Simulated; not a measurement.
# BAs: the cost of one run

Computed with an electronic-structure code (DFT PBE, scalar-relativistic, plane waves, PAW, unless a step's input says otherwise).

2 further runs of the same task are left out: 2 set aside as unsound or not needed.

## 1. The starting structure

Symmetry: P6_3mc, No. 186, hexagonal system. Conventional cell: a = 3.384 Å, b = 3.384 Å, c = 5.600 Å, α = 90.00°, β = 90.00°, γ = 120.00°. B (site symmetry 3m) is surrounded by 4 As at 2.08 to 2.10 Å. As (site symmetry 3m) has 4 B at 2.08 to 2.10 Å in its first shell of neighbours.

Structure file:

```cif
data_structure
_symmetry_space_group_name_H-M 'P 1'
_symmetry_Int_Tables_number 1
_cell_length_a 3.3841
_cell_length_b 3.3841
_cell_length_c 5.6005
_cell_angle_alpha 90.000
_cell_angle_beta 90.000
_cell_angle_gamma 120.000
_cell_volume 55.54
loop_
_atom_site_label
_atom_site_type_symbol
_atom_site_fract_x
_atom_site_fract_y
_atom_site_fract_z
_atom_site_occupancy
B1 B 0.33333 0.66667 0.37466 1
B2 B 0.66667 0.33333 0.87466 1
As1 As 0.33333 0.66667 0.00034 1
As2 As 0.66667 0.33333 0.50034 1
```

It goes back to an entry of the Materials Project, which need not be the stable form.

This cell was relaxed beforehand with the same method: volume 13.89 Å³/atom, gap on the mesh 1.15 eV.

## 2. Next: the [001] wire, 14 host atoms a period

The wire is cut from the relaxed crystal, periodic along c with vacuum across. Atoms and period relax; energies count from the bulk, -2506.0433 eV an atom.

The cell holds 7 B, 7 As: a = 14.100 Å, b = 13.200 Å, c = 5.600 Å, α = 90.00°, β = 90.00°, γ = 90.00°.

## 3. Relaxation

Pressure and volume refer to the whole cell with its vacuum; only the period along c may change.

File input.yaml:

```yaml
crystal:
  lattice:
    - [14.1, 0.0, 0.0]
    - [0.0, 13.2, 0.0]
    - [0.0, 0.0, 5.6004557436]
  atoms:
    - { symbol: B, position: [0.3199938036, 0.4259916452, 0.3746606014], spin: 0.3 }
    - { symbol: B, position: [0.5600020655, 0.4259916452, 0.3746606014], spin: 0.3 }
    - { symbol: B, position: [0.4399979345, 0.6480167097, 0.3746606014], spin: 0.3 }
    - { symbol: B, position: [0.4399979345, 0.3519832903, 0.8746606014], spin: 0.3 }
    - { symbol: B, position: [0.3199938036, 0.5740083548, 0.8746606014], spin: 0.3 }
    - { symbol: B, position: [0.6800061964, 0.3519832903, 0.8746606014], spin: 0.3 }
    - { symbol: B, position: [0.5600020655, 0.5740083548, 0.8746606014], spin: 0.3 }
    - { symbol: As, position: [0.3199938036, 0.4259916452, 0.0003383986], spin: 0.3 }
    - { symbol: As, position: [0.5600020655, 0.4259916452, 0.0003383986], spin: 0.3 }
    - { symbol: As, position: [0.4399979345, 0.6480167097, 0.0003383986], spin: 0.3 }
    - { symbol: As, position: [0.4399979345, 0.3519832903, 0.5003383986], spin: 0.3 }
    - { symbol: As, position: [0.3199938036, 0.5740083548, 0.5003383986], spin: 0.3 }
    - { symbol: As, position: [0.6800061964, 0.3519832903, 0.5003383986], spin: 0.3 }
    - { symbol: As, position: [0.5600020655, 0.5740083548, 0.5003383986], spin: 0.3 }
basis:
  ecutwfc: 420
kpoints:
  mp_grid: { grid: [1, 1, 6] }
hamiltonian:
  xc: pbe
scf:
  occupations: { method: gaussian, width: 0.05 }
  lower_state_search: "off"
output:
  forces: true
  stress: true
  eigenvalues: true
  populations: true
  write_density: true
  write_potential: true
  elf: true
  volumetric_format: npy
magnetization:
  spin_polarized: true
relax:
  adjacent_minimum: "off"
  f_tol: 0.02
  max_steps: 45
  cell: { fix: [a, b, alpha, beta, gamma], stress_tol: 0.03 }
```

Launch:

```console
dft run input.yaml --threads 4 --pin off --max-ram 11264MiB --backend cpu --events-out ev --progress --plain --runs-dir out
```

What time and memory should one allow on 4 threads of Intel Xeon at 2.50GHz (Skylake/Cascade Lake), shared host?

About 28 min, with a peak of 2.2 GiB.
